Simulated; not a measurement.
# ZnF2 (P4_2/mnm): scan of the Hubbard U from a Python script

What does the Hubbard U change in ZnF2 (P4_2/mnm)? A script is to give a scan of the Hubbard U; the system is ZnF2 (P4_2/mnm).

Computed with an electronic-structure code through its Python package. Level of theory: DFT PBE+U, plane waves, PAW.

### Step 1. The structure

Symmetry: P4_2/mnm, No. 136, tetragonal system. The conventional cell has a = 4.705 Å, b = 4.705 Å, c = 3.134 Å, α = 90.00°, β = 90.00°, γ = 90.00°. Zn (site symmetry mmm) is surrounded by 6 F at 2.01 to 2.05 Å. Around F (site symmetry m2m) lie 3 Zn at 2.01 to 2.05 Å.

The script holds or builds the structure itself.

### Step 2. Script

Input file plus_u.py:

```python
import dft as az
import numpy as np

XC = "PBE"
CUTOFF = 510
KMESH = (6, 6, 8)
FILLING = "Fixed"


def count_gap(report):
    # lowest empty less highest filled band, counting bands; zero where they overlap
    return max(report.get("gap_by_band_count_ev") or 0.0, 0.0)


def main() -> None:
    lattice = az.Lattice.of(
        [4.7048, 0.0, 0.0],
        [0.0, 4.7048, 0.0],
        [0.0, 0.0, 3.1338],
    )
    sites = [
        ("Zn", [0.0, 0.0, 0.0]),
        ("Zn", [0.5, 0.5, 0.5]),
        ("F", [0.3024, 0.3024, 0.0]),
        ("F", [0.1976, 0.8024, 0.5]),
        ("F", [0.6976, 0.6976, 0.0]),
        ("F", [0.8024, 0.1976, 0.5]),
    ]
    xtal = az.Crystal(lattice=lattice)
    for symbol, position in sites:
        xtal = xtal.atom(symbol, position)

    calculation = (
        xtal.calculation()
        .functional(XC)
        .basis(CUTOFF)
        .kpoints(*KMESH)
        .occupations(FILLING)
        .band_table()
    )
    rows = []
    for u in [2.0, 4.0, 6.0, 8.0]:
        data = calculation.hubbard("Zn", "d", u_eff=u).run().report
        shell = data["hubbard"]["n_scf"]
        rows.append((u, count_gap(data), sum(shell) / len(shell), data["n_iterations"]))
    print("      U_eff eV  gap by band count eV  Zn d occupation (projector)      iterations")
    for row in rows:
        print(f"{str(row[0]):>14s}  {row[1]:20.3f}  {row[2]:27.4f}  {row[3]:14d}")


if __name__ == "__main__":
    main()
```

### Step 3. The calls as engine input

The engine receives this input (first run):

```yaml
crystal:
  lattice:
    - [4.7048, 0.0, 0.0]
    - [0.0, 4.7048, 0.0]
    - [0.0, 0.0, 3.1338]
  atoms:
    - { symbol: Zn, position: [0.0, 0.0, 0.0] }
    - { symbol: Zn, position: [0.5, 0.5, 0.5] }
    - { symbol: F, position: [0.3024, 0.3024, 0.0] }
    - { symbol: F, position: [0.1976, 0.8024, 0.5] }
    - { symbol: F, position: [0.6976, 0.6976, 0.0] }
    - { symbol: F, position: [0.8024, 0.1976, 0.5] }
basis:
  ecutwfc: 510.0
kpoints:
  mp_grid:
    grid: [6, 6, 8]
hamiltonian:
  xc: pbe
  hubbard:
    - { species: Zn, l: d, u_eff: 2.0 }
scf:
  occupations:
    method: fixed
output:
  eigenvalues: true
```

### Step 4. The run

Command:

```console
$ python plus_u.py
```

The log of the run:

```text
      U_eff eV  gap by band count eV  Zn d occupation (projector)      iterations
           2.0                 3.961                       9.9911               9
           4.0                 4.213                       9.9920               9
           6.0                 4.400                       9.9928               9
           8.0                 4.539                       9.9935               9
```

Wall time 42 s (1 thread of Arm Neoverse V1, shared host); peak memory 0.49 GiB.

### Step 5. What changed from run to run

The engine's inputs for the other runs:

Run 2, against run 1:

```diff
@@ -21 +21 @@
-    - { species: Zn, l: d, u_eff: 2.0 }
+    - { species: Zn, l: d, u_eff: 4.0 }
```

Run 3, against run 1:

```diff
@@ -21 +21 @@
-    - { species: Zn, l: d, u_eff: 2.0 }
+    - { species: Zn, l: d, u_eff: 6.0 }
```

Run 4, against run 1:

```diff
@@ -21 +21 @@
-    - { species: Zn, l: d, u_eff: 2.0 }
+    - { species: Zn, l: d, u_eff: 8.0 }
```

### Step 6. Run by run

The 4 runs, in the order started:

```tsv
run	U (eV)	energy (eV/atom)	gap on the mesh (eV)	SCF cycles	CPU time (s)
1	2.0	-1645.6897	3.96	9	11
2	4.0	-1645.6868	4.21	9	10
3	6.0	-1645.6843	4.40	9	9.8
4	8.0	-1645.6821	4.54	9	9.5
```

Totals under unlike functionals or potentials can't be compared directly.

### Step 7. Results

| quantity | value |
| --- | --- |
| runs compared | 4 |
| gap on the mesh | 3.96 (U = 2.0) to 4.54 eV (U = 8.0) |

In words: From U = 2 to 8 eV the gap on the mesh goes from 3.96 eV to 4.54 eV. What to keep in mind:
- Gaps and levels are Kohn-Sham values on a finite set of k-points.
- Shell occupations and the effect of U depend on the projectors; a run with no .spin step is spin-unpolarised, and each U may end in a state that isn't the lowest.
